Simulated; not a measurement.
# Cu: normal modes and further scans, part 2 of 2

The task, for Cu: get the zone-centre phonons and freeze in mode 4 at growing amplitude.

DFT PBEsol, scalar-relativistic, plane waves, PAW. The steps go on from the part before.

**9. At x = 0.350 Å**

File input.yaml:

```yaml
crystal:
  lattice:
    - [1.44279332, -1.44279332, -1.37608145]
    - [1.44279332, 1.44279332, -1.37608145]
    - [2.88558664, 0.0, 2.7521629]
  atoms:
    - { symbol: Cu, position: [-0.0877664458, -0.0877664458, -0.0001144796] }
    - { symbol: Cu, position: [0.5877664458, 0.5877664458, 0.5001144796] }
basis:
  ecutwfc: 420
kpoints:
  mp_grid: { grid: [20, 20, 12] }
hamiltonian:
  xc: pbesol
scf:
  occupations: { method: gaussian, width: 0.15 }
output:
  forces: true
  stress: true
  eigenvalues: true
  write_density: true
  write_potential: true
  elf: true
  volumetric_format: npy
```

Command:

```bash
$ dft run input.yaml --threads 2 --pin off --max-ram 5120MiB --backend cpu --events-out ev --progress --plain --runs-dir out
```

Output:

```text
Warning: RAYON_NUM_THREADS=2 ignored (pool sized by the plan → 2); use --threads N
Engine: dft, x86_64-unknown-linux-gnu
Pseudopotentials: kind: paw
Pseudopotential: Cu, paw, valence charge 19, recommended cutoff 420 eV (normal), Cu.paw
Functional definition: PBEsol
  exchange = pbesol_x
  correlation = pbesol_c
Crystal: 2 atoms, lattice volume = 22.916 Å³
Basis set: ecut = 420 eV, 449 PW (Γ), exchange–correlation on 36×36×54 points (8 copies of the dense FFT grid, shifted against one another)
Bands: 23, of which v1, the nominal top of the filled ones, is band 19 counted from 1 (18 counted from 0)
Symmetry: 4 space group operations
Space group: C2/m (ITA 12), of the structure as read, at distance tolerance 2.8e-5 Å
k-points: 1272 of 4800
Non-local potential: Cu, projectors of the file, l = 0: 3, l = 1: 2, l = 2: 3, l = 3: 1
PAW form: soft (Blöchl's): semilocal exchange-correlation on the pseudo side does not see the compensation charge
PAW frozen core: Cu, regenerated for the run's functional, and the local potential with it (the file was generated under x = pbe(κ = 0.804, μ = 0.2195149727645171), c = pbe(β = 0.06672455060314922))
PAW one-centre angular grid: Cu, 590 points (default); XC on 64 Gauss nodes
Initial density: superposition of atomic densities (neutral atoms: chi_scale 0, normalization atom), corrected by the library's trained network
Initial wavefunctions: pseudopotential atomic-orbital guess
Functional: x = pbesol(κ = 0.804, μ = 0.12345679012345678), c = pbesol(β = 0.046)
SCF iter   1: F=—  HF=-13177.348329 eV  |F-HF|=—  |Δ(HF+E_count)|=         —  Δρ=2.23e-2  dr2=5.88e-2  ethr=1.77e-3  ⟨swp⟩=5.0  Hψ=107270  notcnv=0
preconditioner: auto → none  [metal: Δε(μ)=0.004 eV  Ē_g=10.879 eV  σ=0.150 eV  W_gap=0.02  n_scr=6 (ndim 8)  ℏωp=36.4 eV  f_vac=0.000  D(μ)=0.56/eV (n_scr^D=2)  sad-step TF]
SCF iter   2: F=—  HF=-13177.335969 eV  |F-HF|=—  |Δ(HF+E_count)|=   1.24e-2  Δρ=5.49e-3  dr2=3.99e-3  ethr=1.55e-4  ⟨swp⟩=2.5  Hψ=53403  notcnv=0  defer=106
SCF iter   3: F=—  HF=-13177.335120 eV  |F-HF|=—  |Δ(HF+E_count)|=   8.48e-4  Δρ=1.48e-3  dr2=2.84e-4  ethr=1.05e-5  ⟨swp⟩=1.0  Hψ=29149  notcnv=0  defer=107
SCF iter   4: F=—  HF=-13177.335018 eV  |F-HF|=—  |Δ(HF+E_count)|=   1.03e-4  Δρ=8.04e-5  dr2=5.05e-7  ethr=7.46e-7  ⟨swp⟩=2.4  Hψ=41385  notcnv=0  defer=107
SCF iter   5: F=—  HF=-13177.335019 eV  |F-HF|=—  |Δ(HF+E_count)|=   1.15e-6  Δρ=2.62e-5  dr2=4.44e-7  ethr=1.33e-9  ⟨swp⟩=2.0  Hψ=50496  notcnv=0  defer=107
SCF iter   6: F=-13177.335019 eV  HF=-13177.335019 eV  |F-HF|=1.26e-8  |Δ(HF+E_count)|=   1.24e-7  Δρ=6.02e-6  dr2=9.03e-9  ethr=2.63e-10  ⟨swp⟩=6.6  Hψ=188761  notcnv=0
SCF 1 converged in 6 iterations: F = -13177.335019 eV  dr2 = 9.03e-9
SCF converged after 6 iterations
Free energy (F): -13177.335019 eV
Harris-Foulkes:  -13177.335019 eV  (|F-HF|=1.26e-8)
Internal energy: -13177.328812 eV  (E = F + TS)
E sigma→0 (E₀):  -13177.331916 eV
Entropy (-TS):   -0.006206 eV (-3.103 meV/atom)
Fermi energy:    17.239305 eV
--- Per-component energies (eV) ---
  E_band       = -701.391619
  E_kinetic    = 601.590025
  E_local      = -8032.533901  (includes V_loc(G=0)·N_el)
  E_nonlocal   = 782.855915
  E_hartree    = 3538.129543
  E_xc         = -178.721466
  E_vxc        = -231.673128  (∫ρ·V_xc dr)
  E_paw        = -3252.171553  (= ΣΔE_a)
  E_vpaw       = -897.891854  (= ΣTr[D̂ρ^β])
  E_aug_tail   = 0.000486  (compensation charges beyond the density's cutoff)
  E_ewald      = -6636.890267
  E_core_change = 0.412404  (= ΣΔE_core)
  E_smearing   = -0.006206  (= −TS)
  E_closure    = -0.000000  (closes the sum)
  Σ components = -13177.335019   (vs F -13177.335019, Δ=0.00e0)
--- Forces (eV/Å), atoms counted from 1 ---
  atom   1  Cu     0.31416014     0.00000000    -0.61648721
  atom   2  Cu    -0.31416014     0.00000000     0.61648721
  max |Σ_I F_I| component: 0.00e0 eV/Å
--- Stress (GPa, compression-positive) ---
        4.154783       0.000000       0.225909
        0.000000      -7.159643       0.000000
        0.225910       0.000000      10.252767
  P = ⅓ Tr σ = 2.4160 GPa (24.160 kbar)
--- Band table (eV; the first three rows and the last of 1272) ---
  k-point 0: bands = ["-95.1058", "-95.0830", "-52.7160", "-52.5901", "-52.5623", "-52.5573", "-52.5538", "-52.5367", "7.5702", "12.0460", "13.4047", "13.7626", "14.1909", "14.5935", "14.6161", "14.9732", "15.0997", "15.3545", "15.6122", "16.6323", "21.9458", "35.6410", "35.6723"]
  k-point 1: bands = ["-95.1054", "-95.0834", "-52.7136", "-52.5904", "-52.5629", "-52.5589", "-52.5536", "-52.5369", "7.6405", "12.0177", "13.3950", "13.7441", "14.1717", "14.6067", "14.6216", "14.9953", "15.0798", "15.3583", "15.6178", "16.2884", "22.4582", "35.6933", "35.7001"]
  k-point 2: bands = ["-95.1043", "-95.0845", "-52.7064", "-52.5919", "-52.5656", "-52.5620", "-52.5529", "-52.5376", "7.8499", "11.9129", "13.3725", "13.6927", "14.1168", "14.5782", "14.6987", "15.0254", "15.0399", "15.3653", "15.5507", "15.6559", "23.7145", "35.7837", "35.8466"]
  k-point 1271: bands = ["-95.0812", "-95.0760", "-52.7207", "-52.7010", "-52.6027", "-52.5958", "-52.5945", "-52.5889", "12.2957", "12.3556", "13.3573", "13.4034", "14.2989", "14.3342", "15.4924", "15.4998", "15.7983", "15.8463", "18.7175", "19.5235", "23.9114", "24.9093", "28.4388"]
```

Wall time 23 s (2 threads of Intel Xeon Platinum 8488C (Sapphire Rapids), shared host); peak memory 0.82 GiB.

Axes a, b and c in the maps are those of this run's conventional cell (a, b, c = 3.988, 2.886, 3.988 Å).

Density in a lattice plane of the grid's cell (edges 3.99 and 3.99 Å, at 0.000 of the third edge), which holds Cu.

Ten even steps from '0' (0.15 e/Å³) to '9' (63.86 e/Å³):
```
200000000000000000013565
000000000000000000001221
000000000000000000000000
000000000000000000000000
000000000000000000000000
000000000000000000000000
000000000000000000000000
000000000000012210000000
000000000000256531000000
000000000001379841000000
000000000001256531000000
000000000000122110000000
000000000000000000000000
000000000000000000000000
000000000000000000000000
000000000000000000000000
000000000000000000000000
100000000000000000001122
210000000000000000013565
310000000000000000014897
```
Columns run along the first of these edges and rows up along the second, over one cell in 24 and 20 even steps from the bottom left corner. Atoms in the plane (fractional): Cu at (0.91, 0.00), Cu at (0.59, 0.50).

ELF in the same plane.

Ten even steps from ' ' (0.15) to '@' (0.92):
```
==::        ......  ..........        ::++%%%%##
::          ....................      ..::====--
            ....................          ......
            ......................              
          ......                                
..............                          ........
..............            ......          ......
..............          ::--====::..      ......
......  ......        ..==##%%%%++::        ....
......  ......      ..::**@@@@@@**--..      ....
..............        ::==##%%##++::        ....
..............        ..::====--::..      ......
..............            ......        ........
    ..........                          ......  
          ......                                
            ..........      ......              
            ......................        ......
::..        ....................      ..::--====
==::        ..................        ::++##%%##
**::..      ......  ..........      ..--**@@@@@@
```
Columns run along the first of these edges and rows up along the second, over one cell in 24 and 20 even steps from the bottom left corner. Atoms in the plane (fractional): Cu at (0.91, 0.00), Cu at (0.59, 0.50).

Both are smooth fields of the valence electrons: close to the nuclei they are not physical.

**10. At x = 0.250 Å**

input.yaml: that of step 9 with these lines changed.

```diff
@@ -6,4 +6,4 @@
   atoms:
-    - { symbol: Cu, position: [-0.0877664458, -0.0877664458, -0.0001144796] }
-    - { symbol: Cu, position: [0.5877664458, 0.5877664458, 0.5001144796] }
+    - { symbol: Cu, position: [-0.0626903184, -0.0626903184, -8.17711e-05] }
+    - { symbol: Cu, position: [0.5626903184, 0.5626903184, 0.5000817711] }
 basis:
```

Command:

```bash
$ dft run input.yaml --threads 2 --pin off --max-ram 5120MiB --backend cpu --events-out ev --progress --plain --runs-dir out
```

Output, cut to the lines that bear on the results:

```text
[...]
SCF converged after 6 iterations
Free energy (F): -13177.425425 eV
[...]
E sigma→0 (E₀):  -13177.421987 eV
Entropy (-TS):   -0.006877 eV (-3.438 meV/atom)
Fermi energy:    17.237263 eV
[...]
--- Forces (eV/Å), atoms counted from 1 ---
  atom   1  Cu     0.14128131     0.00000000    -0.26092857
  atom   2  Cu    -0.14128131     0.00000000     0.26092857
[...]
--- Stress (GPa, compression-positive) ---
        0.744051       0.000000      -0.797304
        0.000000      -4.564697       0.000000
       -0.797305       0.000000       4.468849
  P = ⅓ Tr σ = 0.2161 GPa (2.161 kbar)
--- Band table (eV; the first three rows and the last of 1272) ---
  k-point 0: bands = ["-95.0914", "-95.0722", "-52.6792", "-52.5672", "-52.5631", "-52.5498", "-52.5439", "-52.5324", "7.5679", "12.0329", "13.3272", "13.8755", "14.2874", "14.3539", "14.7659", "15.0315", "15.0988", "15.5202", "15.6240", "16.6261", "21.9282", "35.1050", "35.1524"]
[...]
```

It took 21 s on 2 threads of Intel Xeon Platinum 8488C (Sapphire Rapids), shared host; peak memory 0.81 GiB.

The maps below are laid out on this run's own conventional cell (a, b, c = 3.988, 2.886, 3.988 Å).

Density in a lattice plane of the grid's cell (edges 3.99 and 3.99 Å, at 0.000 of the third edge), which holds Cu.

Values in e/Å³, 12 rows by 12 columns:
```
14.76  2.74  0.42  0.20  0.18  0.18  0.19  0.21  0.32  1.03  8.13 23.65
 2.02  0.65  0.25  0.17  0.17  0.19  0.22  0.25  0.29  0.48  1.52  2.89
 0.35  0.24  0.18  0.16  0.18  0.24  0.35  0.42  0.37  0.34  0.37  0.42
 0.22  0.19  0.17  0.17  0.25  0.65  2.03  2.88  1.53  0.48  0.29  0.25
 0.19  0.18  0.18  0.20  0.43  2.71 14.92 23.51  8.25  1.02  0.32  0.21
 0.19  0.19  0.19  0.23  0.62  5.76 38.74 59.68 17.30  1.45  0.35  0.21
 0.20  0.19  0.18  0.21  0.48  3.20 16.61 22.83  7.17  0.87  0.30  0.21
 0.22  0.20  0.18  0.18  0.28  0.81  2.36  2.76  1.25  0.39  0.26  0.24
 0.38  0.27  0.19  0.17  0.19  0.27  0.38  0.40  0.33  0.29  0.33  0.40
 2.36  0.81  0.28  0.18  0.18  0.20  0.22  0.24  0.26  0.39  1.25  2.76
16.48  3.23  0.48  0.21  0.19  0.19  0.20  0.21  0.30  0.87  7.07 22.96
38.22  5.85  0.62  0.23  0.19  0.19  0.19  0.21  0.35  1.47 16.97 60.13
```
Columns run along the first of these edges and rows up along the second, over one cell in 12 and 12 even steps from the bottom left corner. Atoms in the plane (fractional): Cu at (0.94, 0.00), Cu at (0.56, 0.50).

ELF in the same plane.

Ten even steps from '0' (0.16) to '9' (0.91):
```
631000011111111100013688
310000011111111100001344
000000111111111110000111
000000111110001110000000
000001110000000000000000
001111100000000000001110
111111100000011100001111
111111000001344310000111
111111000013688631000111
111111000014899841000111
111111000013688631000111
111111000001344310000111
111111100000111000001111
000111100000000000011100
000001110000000000100000
000000111100000111000000
100000111111111110000011
310000011111111100001344
731000011111111100013688
841000011111111100014799
```
Columns run along the first of these edges and rows up along the second, over one cell in 24 and 20 even steps from the bottom left corner. Atoms in the plane (fractional): Cu at (0.94, 0.00), Cu at (0.56, 0.50).

Both are smooth fields of the valence electrons: close to the nuclei they are not physical.

**11. Point x = 0.150 Å**

input.yaml: that of step 10 with these lines changed.

```diff
@@ -6,4 +6,4 @@
   atoms:
-    - { symbol: Cu, position: [-0.0626903184, -0.0626903184, -8.17711e-05] }
-    - { symbol: Cu, position: [0.5626903184, 0.5626903184, 0.5000817711] }
+    - { symbol: Cu, position: [-0.0376141911, -0.0376141911, -4.90627e-05] }
+    - { symbol: Cu, position: [0.5376141911, 0.5376141911, 0.5000490627] }
 basis:
```

Command:

```bash
$ dft run input.yaml --threads 2 --pin off --max-ram 5120MiB --backend cpu --events-out ev --progress --plain --runs-dir out
```

Output, cut to the lines that bear on the results:

```text
[...]
SCF converged after 6 iterations
Free energy (F): -13177.459797 eV
[...]
E sigma→0 (E₀):  -13177.455829 eV
Entropy (-TS):   -0.007938 eV (-3.969 meV/atom)
Fermi energy:    17.238270 eV
[...]
--- Forces (eV/Å), atoms counted from 1 ---
  atom   1  Cu     0.05207283     0.00000000    -0.07774215
  atom   2  Cu    -0.05207283     0.00000000     0.07774215
[...]
--- Stress (GPa, compression-positive) ---
       -0.823090       0.000000      -0.434238
        0.000000      -2.473282       0.000000
       -0.434237       0.000000       0.601804
  P = ⅓ Tr σ = -0.8982 GPa (-8.982 kbar)
--- Band table (eV; the first three rows and the last of 1272) ---
  k-point 0: bands = ["-95.0872", "-95.0691", "-52.6663", "-52.5754", "-52.5519", "-52.5447", "-52.5384", "-52.5346", "7.5680", "12.0314", "13.2675", "13.9424", "14.1914", "14.2254", "14.9195", "15.0922", "15.1710", "15.4066", "15.8145", "16.6251", "21.9222", "34.7305", "34.7951"]
[...]
```

Wall time 21 s (2 threads of Intel Xeon Platinum 8488C (Sapphire Rapids), shared host); peak memory 0.81 GiB.

The maps below are laid out on this run's own conventional cell (a, b, c = 3.988, 2.886, 3.988 Å).

Density in a lattice plane of the grid's cell (edges 3.99 and 3.99 Å, at 0.000 of the third edge), which holds Cu.

Ten even steps from '0' (0.17 e/Å³) to '9' (66.12 e/Å³):
```
521000000000000000001256
110000000000000000000112
000000000000000000000000
000000000000000000000000
000000000000000000000000
000000000000000000000000
000000000000000000000000
000000000001121100000000
000000000012565210000000
000000000014897310000000
000000000013564200000000
000000000001221000000000
000000000000000000000000
000000000000000000000000
000000000000000000000000
000000000000000000000000
000000000000000000000000
210000000000000000000012
531000000000000000000246
841000000000000000001379
```
Columns run along the first of these edges and rows up along the second, over one cell in 24 and 20 even steps from the bottom left corner. Atoms in the plane (fractional): Cu at (0.96, 0.00), Cu at (0.54, 0.50).

ELF in the same plane.

Ten even steps from ' ' (0.16) to '@' (0.92):
```
%%++::        ..................        ::==##%%
--::..        ....................      ..::--==
..            ....................          ....
            ........          ......            
          ......                                
      ........                        ......    
............            ......          ........
............        ..::--==--::..      ........
............        ::++%%%%##==::        ......
............      ..--**@@@@%%++::        ......
............        ::++%%%%##==::        ......
............        ..::====--::        ........
............            ......          ........
      ........                        ......    
          ......                    ..          
            ........          ......            
..            ....................          ....
==::..        ....................        ::--==
%%++::..      ..................        ::==##%%
@@**--..      ..................        ::++%%@@
```
Columns run along the first of these edges and rows up along the second, over one cell in 24 and 20 even steps from the bottom left corner. Atoms in the plane (fractional): Cu at (0.96, 0.00), Cu at (0.54, 0.50).

Both are smooth fields of the valence electrons: close to the nuclei they are not physical.

**12. Point x = 0.050 Å**

File input.yaml:

```yaml
crystal:
  lattice:
    - [1.44279332, -1.44279332, -1.37608145]
    - [1.44279332, 1.44279332, -1.37608145]
    - [2.88558664, 0.0, 2.7521629]
  atoms:
    - { symbol: Cu, position: [-0.0125380637, -0.0125380637, -1.63542e-05] }
    - { symbol: Cu, position: [0.5125380637, 0.5125380637, 0.5000163542] }
basis:
  ecutwfc: 420
kpoints:
  mp_grid: { grid: [20, 20, 12] }
hamiltonian:
  xc: pbesol
scf:
  occupations: { method: gaussian, width: 0.15 }
output:
  forces: true
  stress: true
  eigenvalues: true
```

Command:

```bash
$ dft run input.yaml --threads 2 --pin off --max-ram 5120MiB --backend cpu --events-out ev --progress --plain --runs-dir out
```

Output, cut to the lines that bear on the results:

```text
Warning: RAYON_NUM_THREADS=2 ignored (pool sized by the plan → 2); use --threads N
[...]
Pseudopotentials: kind: paw
Pseudopotential: Cu, paw, valence charge 19, recommended cutoff 420 eV (normal), Cu.paw
Functional definition: PBEsol
[...]
Crystal: 2 atoms, lattice volume = 22.916 Å³
Basis set: ecut = 420 eV, 449 PW (Γ), exchange–correlation on 36×36×54 points (8 copies of the dense FFT grid, shifted against one another)
Bands: 23, of which v1, the nominal top of the filled ones, is band 19 counted from 1 (18 counted from 0)
Symmetry: 4 space group operations
Space group: C2/m (ITA 12), of the structure as read, at distance tolerance 2.8e-5 Å
k-points: 1272 of 4800
[...]
SCF iter   1: F=—  HF=-13177.482574 eV  |F-HF|=—  |Δ(HF+E_count)|=         —  Δρ=2.18e-2  dr2=5.63e-2  ethr=1.77e-3  ⟨swp⟩=5.0  Hψ=106936  notcnv=0
[...]
SCF iter   6: F=-13177.469784 eV  HF=-13177.469784 eV  |F-HF|=1.84e-9  |Δ(HF+E_count)|=   7.09e-8  Δρ=4.87e-6  dr2=3.81e-9  ethr=2.63e-10  ⟨swp⟩=3.5  Hψ=116743  notcnv=0
[...]
SCF converged after 6 iterations
Free energy (F): -13177.469784 eV
[...]
E sigma→0 (E₀):  -13177.465842 eV
Entropy (-TS):   -0.007884 eV (-3.942 meV/atom)
Fermi energy:    17.239944 eV
[...]
--- Forces (eV/Å), atoms counted from 1 ---
  atom   1  Cu     0.01315484     0.00000000    -0.01348226
  atom   2  Cu    -0.01315484     0.00000000     0.01348226
[...]
--- Stress (GPa, compression-positive) ---
       -1.356094       0.000000       0.043215
        0.000000      -1.443604       0.000000
        0.043216       0.000000      -1.330005
  P = ⅓ Tr σ = -1.3766 GPa (-13.766 kbar)
--- Band table (eV; the first three rows and the last of 1272) ---
  k-point 0: bands = ["-95.0886", "-95.0705", "-52.6662", "-52.5850", "-52.5453", "-52.5446", "-52.5391", "-52.5388", "7.5687", "12.0298", "13.2337", "13.9413", "14.1391", "14.1479", "15.0156", "15.1148", "15.2316", "15.3487", "15.9118", "16.6258", "21.9207", "34.5459", "34.6055"]
[...]
```

Run time: 16 s. Hardware: 2 threads of Intel Xeon Platinum 8488C (Sapphire Rapids), shared host; peak memory 0.84 GiB.

**13. The scan collected**

Collected from the runs (energy zero: the undisturbed cell):

```tsv
x (Å)	ΔE (meV/cell)	force along the mode (eV/Å)	pressure (GPa)
-0.400	212.9	1.796	4.1
-0.200	23.3	0.328	-0.4
0.000	0.0	0.000	-1.4
0.050	0.9	-0.038	-1.4
0.100	4.1	-0.095	-1.2
0.150	10.9	-0.183	-0.9
0.250	45.3	-0.564	0.2
0.300	81.2	-0.888	1.1
0.350	135.7	-1.305	2.4
```

Not run, since symmetry makes them alike: 0.400 repeats -0.400, -0.300 repeats 0.300, 0.200 repeats -0.200, -0.100 repeats 0.100. Energy, pressure and gap are the same there.

**14. Results**

What follows sums up all 2 parts.

```
                                                               quantity                 value
                                                                  modes  6 from 0 to 257 cm⁻¹
                   harmonic wavenumber of the mode (frozen normal mode)               38 cm⁻¹
the same from the force at an amplitude of 0.050 Å (frozen normal mode)               40 cm⁻¹
```

Normal modes: the cell is stable against its own zone-centre modes, which says nothing of other wave vectors. Frozen normal mode: the force at the smallest amplitude gives 40 cm⁻¹ against 38 cm⁻¹ from the phonon run, so the curve is close to a parabola there. No sampled point lies below the undisturbed cell.
